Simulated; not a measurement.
# Ta2C (P-3m1): further runs

One crystal, Ta2C, is run at these levels: PBEsol+D4+U, PBE0+D3(BJ)-ATM, PBE, PBEsol; tasks: relaxation of cell and atoms, single point, relaxation of the atoms.

Everything below comes from runs of the program. Logs are shortened: lines on timing, memory, paths and dates and some standing lists are left out, and cuts for length are marked.

## Step 1: The crystal as given

It takes space group P-3m1 (No. 164, trigonal). Conventional cell: a = 3.106 Å, b = 3.106 Å, c = 4.946 Å, α = 90.00°, β = 90.00°, γ = 120.00°. Ta (site symmetry 3m) is surrounded by 3 C at 2.18 Å. Around C (site symmetry -3m) lie 6 Ta at 2.18 Å.

## Step 2: Relaxation of cell and atoms, PBEsol+D4+U (atoms moved at random, drawn with an rms of 0.15 Å)

File input.yaml:

```yaml
crystal:
  lattice:
    - [3.1059, 0.0, 0.0]
    - [-1.55295, 2.6897883016, 0.0]
    - [0.0, 0.0, 4.9464]
  atoms:
    - { symbol: Ta, position: [0.709909, 0.35536, 0.745575] }
    - { symbol: Ta, position: [0.309955, 0.662021, 0.233983] }
    - { symbol: C, position: [-0.034458, -0.004185, 0.033965] }
hamiltonian:
  xc: pbesol
  pseudopotentials: { kind: paw }
  dispersion: d4
  hubbard: { sites: [{ species: Ta, l: d, u_eff: 4.0 }], projectors: atomic }
kpoints:
  mp_grid: { grid: [8, 8, 4] }
scf:
  occupations: { method: fermi_dirac, width: 0.15 }
  mixing: { algorithm: msr1, beta: 0.05 }
output:
  forces: true
  stress: true
relax:
  f_tol: 0.01
  max_steps: 40
  cell: { stress_tol: 0.05 }
basis:
  ecutwfc: "550 eV"
```

Potentials or basis: built-in PAW.

Command:

```sh
> dft run input.yaml --threads 2 --pin off --max-ram 5120MiB --backend cpu --events-out ev --progress --plain --runs-dir out
```

Output:

```text
Warning: RAYON_NUM_THREADS=2 ignored (pool sized by the plan → 2); use --threads N
Engine: dft, aarch64-unknown-linux-gnu
Pseudopotentials: kind: paw
Pseudopotential: Ta, paw, valence charge 13, recommended cutoff 420 eV (normal), Ta.paw
Pseudopotential: C, paw, valence charge 4, recommended cutoff 420 eV (normal), C.paw
Functional definition: PBEsol
  exchange = pbesol_x
  correlation = pbesol_c
Crystal: 3 atoms, lattice volume = 41.323 Å³
Basis set: ecut = 550 eV, 1201 PW (Γ), exchange–correlation on 48×48×80 points (8 copies of the dense FFT grid, shifted against one another)
Bands: 19, of which v1, the nominal top of the filled ones, is band 15 counted from 1 (14 counted from 0)
Symmetry: 1 space group operations
Space group: P1 (ITA 1), of the structure as read, at distance tolerance 3.5e-5 Å
k-points: 132 of 256 (time reversal used)
Non-local potential: Ta, projectors of the file, l = 0: 3, l = 1: 2, l = 2: 2, l = 3: 1
Non-local potential: C, projectors of the file, l = 0: 2, l = 1: 2, l = 2: 1
PAW form: soft (Blöchl's): semilocal exchange-correlation on the pseudo side does not see the compensation charge
PAW frozen core: Ta, regenerated for the run's functional, and the local potential with it (the file was generated under x = pbe(κ = 0.804, μ = 0.2195149727645171), c = pbe(β = 0.06672455060314922))
PAW frozen core: C, regenerated for the run's functional, and the local potential with it (the file was generated under x = pbe(κ = 0.804, μ = 0.2195149727645171), c = pbe(β = 0.06672455060314922))
PAW one-centre angular grid: Ta, 590 points (default); XC on 64 Gauss nodes
PAW one-centre angular grid: C, 110 points (default); XC on 64 Gauss nodes
Initial density: superposition of atomic densities (chi_scale 0.1, normalization cell, long waves of neutral atoms under a Hubbard term (reshape's long-wave potential 0.03 eV rms, cloud 2.46 Å wide))
Initial wavefunctions: pseudopotential atomic-orbital guess
Functional: x = pbesol(κ = 0.804, μ = 0.12345679012345678), c = pbesol(β = 0.046)
SCF iter   1: F=—  HF=-19849.543252 eV  |F-HF|=—  |Δ(HF+E_count)|=         —  Δρ=9.48e-2  dr2=4.96e0  ethr=3.10e-3  ⟨swp⟩=5.1  Hψ=11366  notcnv=0
preconditioner: auto → Kerker (q_TF=auto, 2.586 Å⁻¹)  [metal: Δε(μ)=0.065 eV  Ē_g=7.624 eV  σ=0.150 eV  W_gap=0.11  n_scr=10 (ndim 8)  ℏωp=21.6 eV  f_vac=0.000  D(μ)=0.89/eV (n_scr^D=2)]
SCF iter   2: F=—  HF=-19849.667897 eV  |F-HF|=—  |Δ(HF+E_count)|=   1.25e-1  Δρ=8.73e-2  dr2=4.17e0  ethr=3.10e-3  ⟨swp⟩=1.0  Hψ=3564  notcnv=0
SCF iter   3: F=—  HF=-19852.088847 eV  |F-HF|=—  |Δ(HF+E_count)|=    2.42e0  Δρ=1.79e-2  dr2=1.76e-1  ethr=3.10e-3  ⟨swp⟩=4.6  Hψ=6770  notcnv=0
SCF iter   4: F=—  HF=-19852.190177 eV  |F-HF|=—  |Δ(HF+E_count)|=   1.01e-1  Δρ=4.95e-3  dr2=2.14e-2  ethr=5.86e-4  ⟨swp⟩=1.2  Hψ=3602  notcnv=0
SCF iter   5: F=—  HF=-19852.192411 eV  |F-HF|=—  |Δ(HF+E_count)|=   2.23e-3  Δρ=1.49e-3  dr2=2.19e-3  ethr=7.13e-5  ⟨swp⟩=2.0  Hψ=3287  notcnv=0
SCF iter   6: F=—  HF=-19852.191895 eV  |F-HF|=—  |Δ(HF+E_count)|=   5.16e-4  Δρ=2.01e-4  dr2=2.00e-5  ethr=7.29e-6  ⟨swp⟩=2.0  Hψ=3335  notcnv=0
SCF iter   7: F=—  HF=-19852.191899 eV  |F-HF|=—  |Δ(HF+E_count)|=   4.02e-6  Δρ=5.95e-5  dr2=2.29e-6  ethr=6.66e-8  ⟨swp⟩=2.1  Hψ=3791  notcnv=0
SCF iter   8: F=—  HF=-19852.191899 eV  |F-HF|=—  |Δ(HF+E_count)|=   2.68e-7  Δρ=1.60e-5  dr2=1.89e-7  ethr=7.63e-9  ⟨swp⟩=2.1  Hψ=3296  notcnv=0
SCF iter   9: F=-19852.191899 eV  HF=-19852.191899 eV  |F-HF|=5.34e-9  |Δ(HF+E_count)|=   2.91e-9  Δρ=4.64e-6  dr2=1.09e-8  ethr=3.33e-10  ⟨swp⟩=4.8  Hψ=8722  notcnv=0
SCF 1 converged in 9 iterations: F = -19852.191899 eV  dr2 = 1.09e-8
relax step   1: F+E_penalty+E_count = -19852.19189874 eV  Δ(F+E_penalty+E_count) = +0.000e0 eV  max|allowed force component| = 3.452e0 eV/Å  Δτ_max = 0.0000 Å  P = -3.513 GPa  Ω = 41.323 Å³  (9 SCF iters, dr2 threshold 1.00e-7 eV, accepted)
Crystal: 3 atoms, lattice volume = 36.837 Å³
Basis set: ecut = 550 eV, 1089 PW (Γ), exchange–correlation on 48×48×80 points (8 copies of the dense FFT grid, shifted against one another)
Initial density: handed on by an earlier stage of this run
Initial wavefunctions: those handed on with the density
iter 1 solved again at ethr=1.75e-3 eV; its pass at ethr=3.10e-3 eV (dr2=5.26e-1 eV) is discarded
SCF iter   1: F=—  HF=-19852.588726 eV  |F-HF|=—  |Δ(HF+E_count)|=         —  Δρ=2.86e-2  dr2=5.31e-1  ethr=1.75e-3  ⟨swp⟩=1.0  Hψ=18459  notcnv=0
preconditioner: auto → none  [metal: Δε(μ)=0.116 eV  Ē_g=7.771 eV  σ=0.150 eV  W_gap=0.19  n_scr=8 (ndim 8)  ℏωp=22.9 eV  f_vac=0.000  D(μ)=0.80/eV (n_scr^D=2)]
SCF iter   2: F=—  HF=-19852.555899 eV  |F-HF|=—  |Δ(HF+E_count)|=   3.28e-2  Δρ=2.55e-2  dr2=3.59e-1  ethr=1.75e-3  ⟨swp⟩=1.0  Hψ=2508  notcnv=0
SCF iter   3: F=—  HF=-19852.503973 eV  |F-HF|=—  |Δ(HF+E_count)|=   5.19e-2  Δρ=1.33e-2  dr2=2.81e-2  ethr=1.20e-3  ⟨swp⟩=2.0  Hψ=3776  notcnv=0
SCF iter   4: F=—  HF=-19852.517752 eV  |F-HF|=—  |Δ(HF+E_count)|=   1.38e-2  Δρ=3.59e-3  dr2=2.48e-3  ethr=9.37e-5  ⟨swp⟩=2.2  Hψ=4315  notcnv=0
SCF iter   5: F=—  HF=-19852.520525 eV  |F-HF|=—  |Δ(HF+E_count)|=   2.77e-3  Δρ=1.55e-3  dr2=2.08e-3  ethr=8.28e-6  ⟨swp⟩=2.0  Hψ=3515  notcnv=0
SCF iter   6: F=—  HF=-19852.520547 eV  |F-HF|=—  |Δ(HF+E_count)|=   2.22e-5  Δρ=9.86e-4  dr2=8.94e-4  ethr=6.94e-6  ⟨swp⟩=2.0  Hψ=3361  notcnv=0
SCF iter   7: F=—  HF=-19852.520510 eV  |F-HF|=—  |Δ(HF+E_count)|=   3.74e-5  Δρ=4.65e-4  dr2=1.39e-4  ethr=2.98e-6  ⟨swp⟩=1.6  Hψ=2637  notcnv=0
SCF iter   8: F=—  HF=-19852.520530 eV  |F-HF|=—  |Δ(HF+E_count)|=   2.00e-5  Δρ=1.53e-4  dr2=1.64e-5  ethr=4.64e-7  ⟨swp⟩=2.1  Hψ=3148  notcnv=0
SCF iter   9: F=-19852.520532 eV  HF=-19852.520532 eV  |F-HF|=8.20e-8  |Δ(HF+E_count)|=   2.64e-6  Δρ=1.99e-5  dr2=1.07e-7  ethr=1.00e-9  ⟨swp⟩=4.0  Hψ=11073  notcnv=0
SCF 2 converged in 9 iterations: F = -19852.520532 eV  dr2 = 1.07e-7
[... 24 lines left out ...]
SCF iter   5: F=—  HF=-19852.892232 eV  |F-HF|=—  |Δ(HF+E_count)|=   2.72e-7  Δρ=5.58e-5  dr2=9.24e-7  ethr=1.08e-7  ⟨swp⟩=2.0  Hψ=3438  notcnv=0
SCF iter   6: F=-19852.892232 eV  HF=-19852.892232 eV  |F-HF|=3.32e-9  |Δ(HF+E_count)|=   7.51e-8  Δρ=9.03e-6  dr2=2.24e-8  ethr=1.00e-9  ⟨swp⟩=5.0  Hψ=9182  notcnv=0
SCF 4 converged in 6 iterations: F = -19852.892232 eV  dr2 = 2.24e-8
relax step   4: F+E_penalty+E_count = -19852.89223220 eV  Δ(F+E_penalty+E_count) = -1.740e-2 eV  max|allowed force component| = 1.779e-1 eV/Å  Δτ_max = 0.0049 Å  P = +1.214 GPa  Ω = 39.228 Å³  energy of the carried Pulay correction = +1.884e-4 eV  (6 SCF iters, dr2 threshold 3.00e-7 eV, accepted)
Crystal: 3 atoms, lattice volume = 39.348 Å³
iter 1 solved again at ethr=5.58e-6 eV; its pass at ethr=3.10e-3 eV (dr2=1.67e-3 eV) is discarded
SCF iter   1: F=—  HF=-19852.894204 eV  |F-HF|=—  |Δ(HF+E_count)|=         —  Δρ=1.33e-3  dr2=1.58e-3  ethr=5.58e-6  ⟨swp⟩=2.0  Hψ=15346  notcnv=0
preconditioner: auto → Kerker (q_TF=auto, 2.608 Å⁻¹)  [metal: Δε(μ)=0.158 eV  Ē_g=7.655 eV  σ=0.150 eV  W_gap=0.26  n_scr=10 (ndim 8)  ℏωp=22.1 eV  f_vac=0.000  D(μ)=0.80/eV (n_scr^D=2)]
[... 10 lines left out ...]
SCF iter   2: F=—  HF=-19852.893957 eV  |F-HF|=—  |Δ(HF+E_count)|=   1.10e-7  Δρ=2.73e-4  dr2=1.21e-5  ethr=4.30e-8  ⟨swp⟩=1.0  Hψ=2508  notcnv=0
SCF iter   3: F=—  HF=-19852.893959 eV  |F-HF|=—  |Δ(HF+E_count)|=   1.25e-6  Δρ=4.68e-5  dr2=6.47e-7  ethr=4.05e-8  ⟨swp⟩=2.5  Hψ=3357  notcnv=0
SCF iter   4: F=-19852.893959 eV  HF=-19852.893959 eV  |F-HF|=8.32e-9  |Δ(HF+E_count)|=   6.14e-8  Δρ=1.31e-5  dr2=4.40e-8  ethr=7.34e-10  ⟨swp⟩=4.7  Hψ=8886  notcnv=0
SCF 6 converged in 4 iterations: F = -19852.893959 eV  dr2 = 4.40e-8
relax step   6: F+E_penalty+E_count = -19852.89395853 eV  Δ(F+E_penalty+E_count) = -5.904e-5 eV  max|allowed force component| = 5.442e-3 eV/Å  Δτ_max = 0.0022 Å  P = +0.011 GPa  Ω = 39.339 Å³  energy of the carried Pulay correction = +1.780e-4 eV  (4 SCF iters, dr2 threshold 2.20e-7 eV, accepted)
Crystal: 3 atoms, lattice volume = 39.342 Å³
iter 1 solved again at ethr=4.14e-9 eV; its pass at ethr=3.10e-3 eV (dr2=1.24e-6 eV) is discarded
SCF iter   1: F=—  HF=-19852.893962 eV  |F-HF|=—  |Δ(HF+E_count)|=         —  Δρ=5.22e-5  dr2=1.29e-6  ethr=4.14e-9  ⟨swp⟩=2.0  Hψ=14983  notcnv=0
preconditioner: auto → Kerker (q_TF=auto, 2.608 Å⁻¹)  [metal: Δε(μ)=0.158 eV  Ē_g=7.663 eV  σ=0.150 eV  W_gap=0.26  n_scr=10 (ndim 8)  ℏωp=22.2 eV  f_vac=0.000  D(μ)=0.80/eV (n_scr^D=2)]
SCF iter   2: F=—  HF=-19852.893962 eV  |F-HF|=—  |Δ(HF+E_count)|=   2.40e-9  Δρ=4.94e-5  dr2=1.15e-6  ethr=4.14e-9  ⟨swp⟩=1.0  Hψ=2508  notcnv=0
SCF iter   3: F=—  HF=-19852.893962 eV  |F-HF|=—  |Δ(HF+E_count)|=   1.42e-8  Δρ=1.42e-5  dr2=1.46e-7  ethr=3.83e-9  ⟨swp⟩=2.1  Hψ=3218  notcnv=0
SCF iter   4: F=—  HF=-19852.893962 eV  |F-HF|=—  |Δ(HF+E_count)|=   3.81e-8  Δρ=4.40e-6  dr2=9.96e-9  ethr=4.86e-10  ⟨swp⟩=2.0  Hψ=3203  notcnv=0
SCF iter   5: F=-19852.893962 eV  HF=-19852.893962 eV  |F-HF|=1.20e-10  |Δ(HF+E_count)|=   1.42e-9  Δρ=8.69e-7  dr2=2.55e-10  ethr=3.01e-11  ⟨swp⟩=4.7  Hψ=8137  notcnv=0
SCF 7 converged in 5 iterations: F = -19852.893962 eV  dr2 = 2.55e-10
relax step   7: F+E_penalty+E_count = -19852.89396166 eV  Δ(F+E_penalty+E_count) = -3.123e-6 eV  max|allowed force component| = 1.858e-4 eV/Å  Δτ_max = 0.0002 Å  P = -0.000 GPa  Ω = 39.342 Å³  energy of the carried Pulay correction = +1.777e-4 eV  (5 SCF iters, dr2 threshold 9.03e-9 eV, accepted)
Initial wavefunctions: pseudopotential atomic-orbital guess (no wavefunctions were taken with the density)
iter 1 solved again at ethr=6.34e-8 eV; its pass at ethr=3.10e-3 eV (dr2=1.90e-5 eV) is discarded
SCF iter   1: F=—  HF=-19852.893786 eV  |F-HF|=—  |Δ(HF+E_count)|=         —  Δρ=4.33e-5  dr2=5.72e-8  ethr=6.34e-8  ⟨swp⟩=3.7  Hψ=18943  notcnv=0
SCF iter   2: F=—  HF=-19852.893787 eV  |F-HF|=—  |Δ(HF+E_count)|=   1.00e-6  Δρ=4.13e-5  dr2=5.19e-8  ethr=1.91e-10  ⟨swp⟩=1.8  Hψ=3331  notcnv=0
SCF iter   3: F=—  HF=-19852.893787 eV  |F-HF|=—  |Δ(HF+E_count)|=   8.58e-8  Δρ=4.50e-6  dr2=6.07e-9  ethr=1.73e-10  ⟨swp⟩=2.1  Hψ=3252  notcnv=0
SCF iter   4: F=—  HF=-19852.893787 eV  |F-HF|=—  |Δ(HF+E_count)|=  3.24e-10  Δρ=1.91e-6  dr2=1.93e-9  ethr=2.02e-11  ⟨swp⟩=1.4  Hψ=2602  notcnv=0
SCF iter   5: F=—  HF=-19852.893787 eV  |F-HF|=—  |Δ(HF+E_count)|=  4.98e-10  Δρ=3.04e-7  dr2=6.59e-11  ethr=6.44e-12  ⟨swp⟩=2.1  Hψ=3509  notcnv=0
SCF iter   6: F=-19852.893787 eV  HF=-19852.893787 eV  |F-HF|=1.46e-11  |Δ(HF+E_count)|=  1.09e-11  Δρ=8.63e-8  dr2=2.79e-12  ethr=1.00e-12  ⟨swp⟩=6.2  Hψ=11675  notcnv=0
SCF 8 converged in 6 iterations: F = -19852.893787 eV  dr2 = 2.79e-12
relax step   8: F+E_penalty+E_count = -19852.89378694 eV  Δ(F+E_penalty+E_count) = +1.747e-4 eV  max|allowed force component| = 1.051e-4 eV/Å  Δτ_max = 0.0000 Å  P = +0.000 GPa  Ω = 39.342 Å³  stress off target by 7.95e-4 GPa  SCF on the basis re-selected at this cell (its energy is not comparable with the rows above)  (6 SCF iters)
basis re-selected at this cell: Δ(F+E_penalty+E_count) = +1.747e-4 eV, ΔP = +0.001 GPa vs the last step (what re-selecting the basis moved, of the pressure what is left beyond the Pulay correction that the steps carried, after the strain that the cell walked since its last selection, with what the two solves' SCF thresholds leave and, on support functions, any second-order correction that the steps lacked; it is no measure of the basis error at this ecutwfc). This SCF's stress stands 7.95e-4 GPa from its target on what of the cell is left free (relax.cell.stress_tol is 5.00e-2 GPa) and its largest allowed force component is 1.05e-4 eV/Å (relax.f_tol is 1.00e-2 eV/Å): within both
SCF converged after 6 iterations
Free energy (F): -19852.893787 eV
Harris-Foulkes:  -19852.893787 eV  (|F-HF|=1.46e-11)
Internal energy: -19852.830761 eV  (E = F + TS)
E sigma→0 (E₀):  -19852.862274 eV
Entropy (-TS):   -0.063026 eV (-21.009 meV/atom)
Fermi energy:    19.050275 eV
--- Per-component energies (eV) ---
  E_band       = -168.384420
  E_kinetic    = 827.108911
  E_local      = -1124.777098  (includes V_loc(G=0)·N_el)
  E_nonlocal   = 61.810003
  E_hartree    = 391.660086
  E_xc         = -484.694503
  E_vxc        = -470.828077  (∫ρ·V_xc dr)
  E_hubbard    = 9.239432  (on-site DFT+U / exact-exchange correction)
  E_vhub       = -6.467063  (the Hubbard potential's part of the band-sum identity)
  E_paw        = -16641.333169  (= ΣΔE_a)
  E_vpaw       = -238.551351  (= ΣTr[D̂ρ^β])
  E_aug_tail   = 0.000059  (compensation charges beyond the density's cutoff)
  E_ewald      = -2891.762170
  E_disp       = -0.530705  (pairwise vdW)
  E_core_change = 0.448393  (= ΣΔE_core)
  E_smearing   = -0.063026  (= −TS)
  E_closure    = 0.000000  (closes the sum)
  Σ components = -19852.893787   (vs F -19852.893787, Δ=0.00e0)
--- Forces (eV/Å), atoms counted from 1 ---
  atom   1  Ta    -0.00001720    -0.00000993     0.00008797
  atom   2  Ta    -0.00002107    -0.00000608    -0.00010504
  atom   3  C      0.00003828     0.00001600     0.00001715
  max |Σ_I F_I| component: 7.43e-8 eV/Å
--- Stress (GPa, compression-positive) ---
       -0.000178      -0.000512       0.000522
       -0.000512       0.000094       0.000103
        0.000522       0.000103       0.000446
  P = ⅓ Tr σ = 0.0001 GPa (0.001 kbar)
Occupation matrices written to <dir>
--- Relaxed structure (7 steps of the walk, 7 accepted, 1 SCFs on fresh bases) ---
  F+E_penalty+E_count = -19852.89378694 eV   max|allowed force component| = 1.051e-4 eV/Å   (the final SCF, on the basis selected at the relaxed cell)
  cell:  # Å, volume = 39.3423 Å³
    - [3.058051424843625, 3.175266601963812e-6, -5.46962556229923e-6]
    - [-1.5290229625602714, 2.648346743657094, 2.1520215859867245e-6]
    - [-8.710826453316882e-6, -1.0717268589646844e-6, 4.857801879322548]
  atoms:
    - { symbol: Ta, position: [0.6618011154457465, 0.3377320182413158, 0.7486902786559243] }
    - { symbol: Ta, position: [0.32847008538372907, 0.6710655225132518, 0.2603251803894872] }
    - { symbol: C, position: [-0.004865200829475745, 0.004398459245432413, 0.004507540954588676] }
```

Wall time 47 s (2 threads of Arm Neoverse V2, shared host); peak memory 0.57 GiB.

What came out:

```
Free energy                            : -19852.8938 eV
Relaxed volume                         : 13.11 Å³/atom
Relaxed cell                           : a = 3.058 Å, b = 3.058 Å, c = 4.858 Å, α = 90.00°, β = 90.00°, γ = 120.00°
Space group after relaxing (to 0.05 Å) : P-3m1 (No. 164)
Energy gained by relaxing              : 234.0 meV/atom
Ionic steps                            : 8
Pressure after relaxing                : 0.0 GPa
```

Step by step:
```tsv
step	energy change (eV)	largest force (eV/Å)	volume (Å³)
1	0.0000	3.8561	41.32
2	-0.3286	3.1730	36.84
3	-0.6829	0.0873	40.18
4	-0.7003	0.1780	39.23
5	-0.7020	0.0126	39.35
6	-0.7021	0.0054	39.34
7	-0.7021	0.0002	39.34
8	-0.7019	0.0001	39.34
```

Final structure:
```cif
data_structure
_symmetry_space_group_name_H-M 'P 1'
_symmetry_Int_Tables_number 1
_cell_length_a 3.0581
_cell_length_b 3.0580
_cell_length_c 4.8578
_cell_angle_alpha 90.000
_cell_angle_beta 90.000
_cell_angle_gamma 120.000
_cell_volume 39.34
loop_
_atom_site_label
_atom_site_type_symbol
_atom_site_fract_x
_atom_site_fract_y
_atom_site_fract_z
_atom_site_occupancy
Ta1 Ta 0.66180 0.33773 0.74869 1
Ta2 Ta 0.32847 0.67107 0.26033 1
C1 C 0.99513 0.00440 0.00451 1
```

Eigenvalues of the final occupation matrices:
| site | spin | trace | eigenvalues |
| --- | --- | --- | --- |
| site 1 | 1 | 3.12 | 0.55 0.55 0.63 0.69 0.69 |
| site 2 | 1 | 3.12 | 0.55 0.55 0.63 0.69 0.69 |


(Part 1 of 2 ends here.)
